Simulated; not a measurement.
# TlF (001): surface energy and levels, part 3 of 4

Aim: for TlF, find the bulk's equilibrium cell, then cut the (001) surface, relax it and get its surface energy and levels.

DFT PBE, scalar-relativistic, plane waves, PAW. Earlier steps stand in the parts before.

## 8. The slab as cut, atoms at the bulk's places

A dipole layer in the vacuum cancels the field that periodic copies would set up if the slab's two faces differ.

File input.yaml:

```yaml
crystal:
  lattice:
    - [4.0211447155, 0.0, 0.0]
    - [0.0, 4.0211447155, 0.0]
    - [0.0, 0.0, 23.5359560127]
  atoms:
    - { symbol: Tl, position: [0.5, 0.5, 0.3186613705] }
    - { symbol: F, position: [0.0, 0.0, 0.3186613705] }
    - { symbol: Tl, position: [0.0, 0.0, 0.4395537902] }
    - { symbol: F, position: [0.5, 0.5, 0.4395537902] }
    - { symbol: Tl, position: [0.5, 0.5, 0.5604462098] }
    - { symbol: F, position: [0.0, 0.0, 0.5604462098] }
    - { symbol: Tl, position: [0.0, 0.0, 0.6813386295] }
    - { symbol: F, position: [0.5, 0.5, 0.6813386295] }
basis:
  ecutwfc: 420
kpoints:
  mp_grid: { grid: [7, 7, 1] }
hamiltonian:
  xc: pbe
scf:
  occupations: { method: gaussian, width: 0.05 }
output:
  forces: true
  eigenvalues: true
  write_density: true
  write_potential: true
  elf: true
  volumetric_format: npy
efield:
  axis: 3
  dipole_correction: true
  ramp_width: 0.04
```

Started as:

```console
$ dft run input.yaml --threads 2 --pin off --max-ram 5632MiB --backend cpu --events-out ev --progress --plain --runs-dir out
```

What it wrote, cut to the lines that bear on the results:

```text
Warning: RAYON_NUM_THREADS=2 ignored (pool sized by the plan → 2); use --threads N
[...]
Pseudopotentials: kind: paw
Pseudopotential: Tl, paw, valence charge 13, recommended cutoff 420 eV (normal), Tl.paw
Pseudopotential: F, paw, valence charge 7, recommended cutoff 420 eV (normal), F.paw
Functional definition: PBE
[...]
Crystal: 8 atoms, lattice volume = 380.567 Å³
Basis set: ecut = 420 eV, 7471 PW (Γ), exchange–correlation on 54×54×320 points (8 copies of the dense FFT grid, shifted against one another)
[...]
WARN: The output density's exchange-correlation potential varies sharply where the density is thin. Do not read a vacuum level from v_tot or v_xc, or from such a field of the output density. On a cell that repeats whose density bears no net charge and no dipole along the vacuum's axis use [...]
Levels:          The Fermi level and band energies are counted from a zero that moves with the ramp; work functions are not
[...]
--- Forces (eV/Å), atoms counted from 1 ---
  atom   1  Tl     0.00000000     0.00000000    -0.06804053
  atom   2  F      0.00000000     0.00000000     0.25439536
  atom   3  Tl    -0.00000000     0.00000000    -0.07209046
  atom   4  F      0.00000000     0.00000000    -0.16349580
  atom   5  Tl     0.00000000     0.00000000     0.07208955
  atom   6  F      0.00000000     0.00000000     0.16349661
  atom   7  Tl    -0.00000000     0.00000000     0.06804053
  atom   8  F     -0.00000000     0.00000000    -0.25439513
[...]
--- Band table (eV; the first three rows and the last of 10) ---
[...]
```

Run time: 9.1 s. Hardware: 2 threads of Arm Neoverse V2, shared host; peak memory 0.59 GiB.

This gives gap on the mesh 2.88 eV; ionisation potential 5.63 eV; electron affinity 2.76 eV.

Density in a lattice plane of the grid's cell (edges 4.02 and 23.54 Å, at 0.000 of the third edge), which holds F and Tl.

Ten even steps from '0' (0.00 e/Å³) to '9' (10.24 e/Å³):
```
000000
000000
000000
000000
000000
410001
100000
000000
910001
000000
620002
000000
100000
500000
000000
000000
000000
000000
000000
000000
```
Columns run along the first of these edges and rows up along the second, over one cell in 6 and 20 even steps from the bottom left corner. Atoms in the plane (fractional): F at (0.00, 0.32), Tl at (0.00, 0.44), F at (0.00, 0.56), Tl at (0.00, 0.68).

ELF in the same plane.

Ten even steps from '0' (0.00) to '9' (0.78):
```
000000
000000
000000
100000
551015
153035
452025
630003
790009
110001
044044
542024
960006
990009
100000
000000
000000
000000
000000
000000
```
Columns run along the first of these edges and rows up along the second, over one cell in 6 and 20 even steps from the bottom left corner. Atoms in the plane (fractional): F at (0.00, 0.32), Tl at (0.00, 0.44), F at (0.00, 0.56), Tl at (0.00, 0.68).

Both are smooth fields of the valence electrons: close to the nuclei they are not physical.

Outside the cores ELF peaks at 0.82 in the shell around F, 0.6 Å from F; 0.45 outside the outer layer, 1.7 Å from Tl.

## 9. Relaxing the (001) slab

Changes to input.yaml since step 8:

```diff
@@ -29,2 +29,6 @@
   volumetric_format: npy
+relax:
+  adjacent_minimum: "off"
+  f_tol: 0.02
+  max_steps: 60
 efield:
```

Started as:

```console
$ dft run input.yaml --threads 2 --pin off --max-ram 5632MiB --backend cpu --events-out ev --progress --plain --runs-dir out
```

What it wrote:

```text
Warning: RAYON_NUM_THREADS=2 ignored (pool sized by the plan → 2); use --threads N
Engine: dft, aarch64-unknown-linux-gnu
Pseudopotentials: kind: paw
Pseudopotential: Tl, paw, valence charge 13, recommended cutoff 420 eV (normal), Tl.paw
Pseudopotential: F, paw, valence charge 7, recommended cutoff 420 eV (normal), F.paw
Functional definition: PBE
  parameter kappa = 0.804
  parameter beta = 0.06672455060314922
  exchange = pbe_x(kappa = kappa, mu = beta*pi^2/3)
  correlation = pbe_c(beta = beta)
Crystal: 8 atoms, lattice volume = 380.567 Å³
Basis set: ecut = 420 eV, 7471 PW (Γ), exchange–correlation on 54×54×320 points (8 copies of the dense FFT grid, shifted against one another)
Bands: 48, of which v1, the nominal top of the filled ones, is band 40 counted from 1 (39 counted from 0)
Symmetry: 8 space group operations
k-points: 10 of 49
Non-local potential: Tl, projectors of the file, l = 0: 2, l = 1: 2, l = 2: 2, l = 3: 1
Non-local potential: F, projectors of the file, l = 0: 2, l = 1: 2, l = 2: 1
PAW form: soft (Blöchl's): semilocal exchange-correlation on the pseudo side does not see the compensation charge
PAW one-centre angular grid: Tl, 590 points (default); XC on 64 Gauss nodes
PAW one-centre angular grid: F, 110 points (default); XC on 64 Gauss nodes
Initial density: superposition of atomic densities (neutral atoms: chi_scale 0, normalization atom), corrected by the library's trained network
Initial wavefunctions: pseudopotential atomic-orbital guess
Functional: x = pbe(κ = 0.804, μ = 0.2195149727645171), c = pbe(β = 0.06672455060314922)
SCF iter   1: F=—  HF=-49012.334138 eV  |F-HF|=—  |Δ(HF+E_count)|=         —  Δρ=1.16e-3  dr2=1.99e-2  ethr=1.77e-3  p=0.000 e·Å  D=2.35e-14 V/Å  ΔV_dip=-0.00 eV  dr2_dipole=1.01e-10  V_vac-E_F(+/−)=3.95/3.95 eV  ⟨swp⟩=5.6  Hψ=1632  notcnv=0
efield: sawtooth ramp at fractional position 0.9800 (placed from the atoms, in the widest stretch of the axis that holds none; the zero of the levels goes with the place), width 0.0400; the density the first Hamiltonian is built on has a dipole p = 0.000 e·Å; the dipole correction subtracts the counter field D = 2.35e-14 V/Å, which shifts the + side's vacuum level by -0.00 eV against the − side's; the planar-averaged density in the ramp window peaks in size at 1.9e-5 e/Å³
preconditioner: auto → Resta (q_TF=auto, 2.104 Å⁻¹)  ε∞=2.9  [insulator: Δε(μ)=2.887 eV  Ē_g=12.430 eV  σ=0.050 eV  W_gap=1.00  n_scr=58 (ndim 8)  ℏωp=17.0 eV  f_vac=0.502  D(μ)=0.00/eV (n_scr^D=0)  ε∞_Penn≈2.9  vacuum switching on, ρ_ref=1.1e-2 e/Å³]
SCF iter   2: F=—  HF=-49012.331390 eV  |F-HF|=—  |Δ(HF+E_count)|=   2.75e-3  Δρ=8.67e-4  dr2=2.35e-3  ethr=2.48e-5  p=0.000 e·Å  D=7.08e-8 V/Å  ΔV_dip=-0.00 eV  dr2_dipole=5.95e-12  V_vac-E_F(+/−)=4.10/4.10 eV  ⟨swp⟩=2.6  Hψ=981  notcnv=0  defer=18
SCF iter   3: F=—  HF=-49012.331359 eV  |F-HF|=—  |Δ(HF+E_count)|=   3.06e-5  Δρ=3.10e-4  dr2=7.52e-4  ethr=2.93e-6  p=0.000 e·Å  D=9.60e-7 V/Å  ΔV_dip=-0.00 eV  dr2_dipole=3.35e-11  V_vac-E_F(+/−)=4.13/4.13 eV  ⟨swp⟩=2.0  Hψ=878  notcnv=0  defer=18
SCF iter   4: F=—  HF=-49012.331373 eV  |F-HF|=—  |Δ(HF+E_count)|=   1.35e-5  Δρ=1.57e-4  dr2=9.54e-5  ethr=9.40e-7  p=0.000 e·Å  D=7.91e-7 V/Å  ΔV_dip=-0.00 eV  dr2_dipole=8.77e-12  V_vac-E_F(+/−)=4.17/4.17 eV  ⟨swp⟩=2.0  Hψ=619  notcnv=0  defer=19
iter 5 did not close the SCF: its close was put off for the readings that it lacked (scf_convergence_deferred on its scf_iter line)
SCF iter   5: F=-49012.331398 eV  HF=-49012.331393 eV  |F-HF|=4.48e-6  |Δ(HF+E_count)|=   2.08e-5  Δρ=4.50e-5  dr2=5.34e-6  ethr=1.19e-7  p=0.000 e·Å  D=1.62e-7 V/Å  ΔV_dip=-0.00 eV  dr2_dipole=1.32e-12  V_vac-E_F(+/−)=4.19/4.19 eV  ⟨swp⟩=2.4  Hψ=889  notcnv=0  defer=20
iter 6 did not close the SCF: its close was put off until two iterations running show no level that it waits for move by more than its bar (scf_convergence_deferred on its scf_iter line)
SCF iter   6: F=-49012.331397 eV  HF=-49012.331399 eV  |F-HF|=1.89e-6  |Δ(HF+E_count)|=   5.26e-6  Δρ=3.00e-5  dr2=2.46e-6  ethr=6.68e-9  p=0.000 e·Å  D=6.38e-7 V/Å  ΔV_dip=-0.00 eV  dr2_dipole=2.51e-11  V_vac-E_F(+/−)=4.20/4.20 eV  ⟨swp⟩=13.5  Hψ=3887  notcnv=0
iter 7 did not close the SCF: its close was put off until two iterations running show no level that it waits for move by more than its bar (scf_convergence_deferred on its scf_iter line)
SCF iter   7: F=-49012.331398 eV  HF=-49012.331398 eV  |F-HF|=7.62e-8  |Δ(HF+E_count)|=   3.44e-7  Δρ=6.48e-6  dr2=1.12e-7  ethr=3.07e-9  p=-0.000 e·Å  D=-4.24e-8 V/Å  ΔV_dip=0.00 eV  dr2_dipole=4.16e-13  V_vac-E_F(+/−)=4.20/4.20 eV  ⟨swp⟩=8.9  Hψ=3604  notcnv=0
iter 8 did not close the SCF: its close was put off until two iterations running show no level that it waits for move by more than its bar (scf_convergence_deferred on its scf_iter line)
SCF iter   8: F=-49012.331398 eV  HF=-49012.331398 eV  |F-HF|=4.72e-9  |Δ(HF+E_count)|=   1.21e-7  Δρ=1.43e-6  dr2=6.33e-9  ethr=1.40e-10  p=-0.000 e·Å  D=-2.05e-8 V/Å  ΔV_dip=0.00 eV  dr2_dipole=1.37e-14  V_vac-E_F(+/−)=4.20/4.20 eV  ⟨swp⟩=8.9  Hψ=3177  notcnv=0
iter 9 did not close the SCF: its close was put off until two iterations running show no level that it waits for move by more than its bar (scf_convergence_deferred on its scf_iter line)
SCF iter   9: F=-49012.331398 eV  HF=-49012.331398 eV  |F-HF|=1.75e-10  |Δ(HF+E_count)|=   6.00e-9  Δρ=2.26e-7  dr2=2.17e-10  ethr=7.91e-12  p=0.000 e·Å  D=1.94e-8 V/Å  ΔV_dip=-0.00 eV  dr2_dipole=6.14e-15  V_vac-E_F(+/−)=4.20/4.20 eV  ⟨swp⟩=5.4  Hψ=2726  notcnv=0
SCF iter  10: F=-49012.331398 eV  HF=-49012.331398 eV  |F-HF|=5.09e-11  |Δ(HF+E_count)|=  2.40e-10  Δρ=5.71e-8  dr2=1.59e-11  ethr=1.00e-12  p=-0.000 e·Å  D=-1.59e-8 V/Å  ΔV_dip=0.00 eV  dr2_dipole=2.98e-15  V_vac-E_F(+/−)=4.20/4.20 eV  ⟨swp⟩=5.0  Hψ=2418  notcnv=0
SCF 1 converged in 10 iterations: F = -49012.331398 eV  dr2 = 1.59e-11
relax step   1: F+E_penalty+E_count = -49012.33139835 eV  Δ(F+E_penalty+E_count) = +0.000e0 eV  max|allowed force component| = 2.544e-1 eV/Å  Δτ_max = 0.0000 Å  (10 SCF iters, dr2 threshold 1.00e-5 eV, accepted)
[... from here on, the SCF cycles and remarks between the steps are left out ...]
relax step   2: F+E_penalty+E_count = -49012.44919919 eV  Δ(F+E_penalty+E_count) = -1.178e-1 eV  max|allowed force component| = 3.448e-1 eV/Å  Δτ_max = 0.1990 Å  (7 SCF iters, dr2 threshold 4.04e-6 eV, accepted)
relax step   3: F+E_penalty+E_count = -49012.59971362 eV  Δ(F+E_penalty+E_count) = -1.505e-1 eV  max|allowed force component| = 3.184e-1 eV/Å  Δτ_max = 0.1949 Å  (8 SCF iters, dr2 threshold 7.43e-6 eV, accepted)
relax step   4: F+E_penalty+E_count = -49012.62144166 eV  Δ(F+E_penalty+E_count) = -2.173e-2 eV  max|allowed force component| = 4.255e-1 eV/Å  Δτ_max = 0.1975 Å  (6 SCF iters, dr2 threshold 8.65e-5 eV, accepted)
relax step   5: F+E_penalty+E_count = -49012.65495421 eV  Δ(F+E_penalty+E_count) = -3.351e-2 eV  max|allowed force component| = 2.219e-1 eV/Å  Δτ_max = 0.1942 Å  (7 SCF iters, dr2 threshold 1.00e-4 eV, accepted)
relax step   6: F+E_penalty+E_count = -49012.67926648 eV  Δ(F+E_penalty+E_count) = -2.431e-2 eV  max|allowed force component| = 2.308e-2 eV/Å  Δτ_max = 0.1399 Å  (6 SCF iters, dr2 threshold 1.34e-5 eV, accepted)
relax step   7: F+E_penalty+E_count = -49012.67926740 eV  Δ(F+E_penalty+E_count) = -9.239e-7 eV  max|allowed force component| = 2.293e-2 eV/Å  Δτ_max = 0.0000 Å  (4 SCF iters, accepted)
relax step   8: F+E_penalty+E_count = -49012.68064144 eV  Δ(F+E_penalty+E_count) = -1.374e-3 eV  max|allowed force component| = 2.069e-2 eV/Å  Δτ_max = 0.0409 Å  (8 SCF iters, accepted)
relax step   9: F+E_penalty+E_count = -49012.68128173 eV  Δ(F+E_penalty+E_count) = -6.403e-4 eV  max|allowed force component| = 5.265e-3 eV/Å  Δτ_max = 0.0305 Å  (7 SCF iters, accepted)
relax step  10: F+E_penalty+E_count = -49012.68160731 eV  Δ(F+E_penalty+E_count) = -3.256e-4 eV  max|allowed force component| = 1.860e-3 eV/Å  Δτ_max = 0.0364 Å  (8 SCF iters, accepted)
WARN: The output density's exchange-correlation potential varies sharply where the density is thin. Do not read a vacuum level from v_tot or v_xc, or from such a field of the output density. On a cell that repeats whose density bears no net charge and no dipole along the vacuum's axis use v_es (v_loc + v_h of the components); under efield.dipole_correction with no amplitude use v_es + v_field, which holds any external_charges[].barrier, or the levels of the report's work_function block, which leave it out; under a non-zero efield.amplitude the vacuum is tilted and has no level; on a cell that repeats and bears such a dipole with no correction it is tilted too, and efield.dipole_correction with no amplitude gives each side of its ramp a level where efield: is served; in a cell that repeats whose density bears a net charge (total_charge, or a fill off its count) it is curved and has none; of a slab under crystal.periodic whose density bears no net charge use v_es, which has a level on each side, short of where the two are joined; of another it falls or rises all the way out and has none; of a slab beside external_charges read slab_vacuum_level instead, which it has where they leave it neutral. The grid or the basis barely resolves most such structure, and the values can differ between equally converged runs; as a rule a tighter scf.convergence.dr2_threshold does not remove it. Where the density itself ripples (under the LDA too) a higher basis.ecutwfc lessens it. The files hold the spikes' plane waves up to the density's cutoff. Files: v_tot_of_output_density and the like, and their columns of v_z.tsv (output.write_potential); v_xc_of_output_density and the like, and their columns of v_comp_z.tsv (output.write_potential_components). Measured: with its Gaussian average of σ = 0.25 Å subtracted twice, the exchange-correlation potential is over 0.1 eV at 5 of the grid points where the equally averaged density (valence and model cores) is under 1e-3 e/Å³, and 0.115 eV at the most among them, at an averaged density of 9.2e-4 e/Å³. The input density's (outcome.potential() and, of a run that writes arrays, v_tot and v_xc) is over 0.1 eV, so measured, at 5 points of its own thin density, 0.116 eV at the most. See output.write_potential in the manual, Limitations
SCF converged after 8 iterations
Free energy (F): -49012.681607 eV
Harris-Foulkes:  -49012.681607 eV  (|F-HF|=3.96e-9)
Internal energy: -49012.681607 eV  (E = F + TS)
E sigma→0 (E₀):  -49012.681607 eV
Fermi energy:    0.681690 eV
Dipole field:    D = 0.000001 V/Å  (p = 0.000002 e·Å, saw-weighted, corrected)
Work function:   Φ+ = 4.0714 eV   Φ− = 4.0715 eV
Levels:          The Fermi level and band energies are counted from a zero that moves with the ramp; work functions are not
--- Per-component energies (eV) ---
  E_band       = -653.006501
  E_kinetic    = 2148.106066
  E_local      = -40732.739602  (includes V_loc(G=0)·N_el)
  E_nonlocal   = 1565.170335
  E_hartree    = 19342.037595
  E_xc         = -1242.238593
  E_vxc        = -975.701749  (∫ρ·V_xc dr)
  E_paw        = -41450.082366  (= ΣΔE_a)
  E_vpaw       = -1341.928536  (= ΣTr[D̂ρ^β])
  E_aug_tail   = 0.008326  (compensation charges beyond the density's cutoff)
  E_efield     = 0.000000  (sawtooth field / dipole correction)
  E_vefield    = -0.000000  (∫n·V_field dr)
  E_ewald      = 11357.056632
  E_smearing   = -0.000000  (= −TS)
  E_closure    = 0.000000  (closes the sum)
  Σ components = -49012.681607   (vs F -49012.681607, Δ=0.00e0)
--- Forces (eV/Å), atoms counted from 1 ---
  atom   1  Tl     0.00000000     0.00000000     0.00107754
  atom   2  F     -0.00000000     0.00000000    -0.00067684
  atom   3  Tl     0.00000000     0.00000000    -0.00186018
  atom   4  F      0.00000000     0.00000000    -0.00030929
  atom   5  Tl     0.00000000     0.00000000     0.00171032
  atom   6  F     -0.00000000     0.00000000     0.00031695
  atom   7  Tl     0.00000000     0.00000000    -0.00095276
  atom   8  F      0.00000000     0.00000000     0.00069367
  max |Σ_I F_I| component: 5.92e-7 eV/Å
--- Band table (eV; the first three rows and the last of 10) ---
  k-point 0: bands = ["-21.2163", "-21.2152", "-21.0979", "-21.0977", "-9.9075", "-9.9003", "-9.8729", "-9.8679", "-9.8306", "-9.8199", "-9.7867", "-9.7867", "-9.7726", "-9.7726", "-9.7257", "-9.7211", "-9.7027", "-9.7027", "-9.7016", "-9.6987", "-9.6980", "-9.6958", "-9.6873", "-9.6873", "-5.0774", "-4.7337", "-4.6481", "-4.4484", "-3.0849", "-2.9345", "-2.9345", "-2.9213", "-2.9213", "-2.7183", "-2.5358", "-2.5358", "-2.5313", "-2.5313", "-1.5300", "-1.4004", "3.2117", "3.4103", "3.7382", "5.0037", "5.5022", "6.7315", "6.7573", "6.7573"]
[... 3 lines left out ...]
--- Relaxed structure (10 steps of the walk, 10 accepted, 0 SCFs on fresh bases) ---
  F+E_penalty+E_count = -49012.68160731 eV   max|allowed force component| = 1.860e-3 eV/Å
  atoms:
    - { symbol: Tl, position: [0.5, 0.5, 0.3020297101744995] }
    - { symbol: F, position: [-3.157145524809862e-37, 0.0, 0.32359566888459274] }
    - { symbol: Tl, position: [-4.0925960328499746e-37, 0.0, 0.4276042941219505] }
    - { symbol: F, position: [0.5, 0.5, 0.4059582281969802] }
    - { symbol: Tl, position: [0.5, 0.5, 0.5723970845710786] }
    - { symbol: F, position: [2.9583622768536597e-36, 0.0, 0.5940409709753315] }
    - { symbol: Tl, position: [4.922808371393247e-36, 0.0, 0.6979689891159752] }
    - { symbol: F, position: [0.5, 0.5, 0.6764050539595922] }
```

It took 1.7 min on 2 threads of Arm Neoverse V2, shared host; peak memory 0.62 GiB.

The steps of the relaxation:

```csv
step,E - E(step 1) (eV/cell),largest force component (eV/Å)
1,0.0000,0.2544
2,-0.1178,0.3448
3,-0.2683,0.3184
4,-0.2900,0.4255
5,-0.3236,0.2219
6,-0.3479,0.0231
7,-0.3479,0.0229
8,-0.3492,0.0207
9,-0.3499,0.0053
10,-0.3502,0.0019
```

Step 1 is the start.

Read from this run: gap on the mesh 3.47 eV; ionisation potential 5.81 eV; electron affinity 2.34 eV.

Plane-averaged electrostatic potential energy of an electron across the slab, counted from the valence-band top:

(z (Å), V (eV)): (1.18, 5.81), (1.47, 5.81), (2.06, 5.81), (2.35, 5.81), (2.94, 5.81), (3.24, 5.81), (3.82, 5.80), (4.12, 5.80), (4.71, 5.77), (5.00, 5.72), (5.59, 5.36), (5.88, 4.77), (6.47, 0.12), (6.77, -2.64), (7.35, -5.99), (7.65, -4.47), (8.24, 4.05), (8.53, 5.23), (8.83, 4.83), (9.41, -3.09), (9.71, -5.86), (10.30, -3.30), (10.59, -1.13), (11.18, 4.30), (11.47, 5.03), (12.06, 5.03), (12.36, 4.30), (12.94, -1.13), (13.24, -3.30), (13.83, -5.86), (14.12, -3.09), (14.71, 4.83), (15.00, 5.23), (15.30, 4.05), (15.89, -4.47), (16.18, -5.99), (16.77, -2.64), (17.06, 0.12), (17.65, 4.77), (17.95, 5.36), (18.53, 5.72), (18.83, 5.77), (19.42, 5.80), (19.71, 5.80), (20.30, 5.81), (20.59, 5.81), (21.18, 5.81), (21.48, 5.81), (22.06, 5.81), (22.36, 5.81)

Density in a lattice plane of the grid's cell (edges 4.02 and 23.54 Å, at 0.000 of the third edge), which holds F and Tl.

Values in e/Å³, 12 rows by 6 columns:
```
 0.00  0.00  0.00  0.00  0.00  0.00
 0.00  0.00  0.00  0.00  0.00  0.00
 0.33  0.16  0.03  0.01  0.03  0.16
 1.97  0.70  0.07  0.02  0.07  0.70
10.06  1.18  0.06  0.03  0.06  1.18
 0.05  0.04  0.01  0.01  0.01  0.04
 7.00  2.08  0.14  0.03  0.14  2.08
10.44  1.22  0.05  0.02  0.05  1.22
 0.01  0.01  0.01  0.01  0.01  0.01
 0.00  0.00  0.00  0.00  0.00  0.00
 0.00  0.00  0.00  0.00  0.00  0.00
 0.00  0.00  0.00  0.00  0.00  0.00
```
Columns run along the first of these edges and rows up along the second, over one cell in 6 and 12 even steps from the bottom left corner. Atoms in the plane (fractional): F at (1.00, 0.32), Tl at (1.00, 0.43), F at (0.00, 0.59), Tl at (0.00, 0.70).

ELF in the same plane.

Values, 12 rows by 6 columns:
```
0.00 0.00 0.00 0.00 0.00 0.00
0.20 0.08 0.00 0.00 0.00 0.08
0.49 0.49 0.33 0.01 0.33 0.49
0.33 0.38 0.17 0.01 0.17 0.38
0.63 0.77 0.07 0.02 0.07 0.77
0.33 0.21 0.02 0.01 0.02 0.21
0.01 0.35 0.29 0.02 0.29 0.35
0.59 0.76 0.09 0.01 0.09 0.76
0.05 0.02 0.01 0.01 0.01 0.02
0.00 0.00 0.00 0.00 0.00 0.00
0.00 0.00 0.00 0.00 0.00 0.00
0.00 0.00 0.00 0.00 0.00 0.00
```
Columns run along the first of these edges and rows up along the second, over one cell in 6 and 12 even steps from the bottom left corner. Atoms in the plane (fractional): F at (1.00, 0.32), Tl at (1.00, 0.43), F at (0.00, 0.59), Tl at (0.00, 0.70).

Both are smooth fields of the valence electrons: close to the nuclei they are not physical.

Outside the cores ELF peaks at 0.82 in the shell around F, 0.6 Å from F; 0.62 outside the outer layer, 1.9 Å from Tl; 0.49 beside Tl, off the lines to its neighbours, 1.5 Å from Tl.

(Continued in part 4 of 4.)
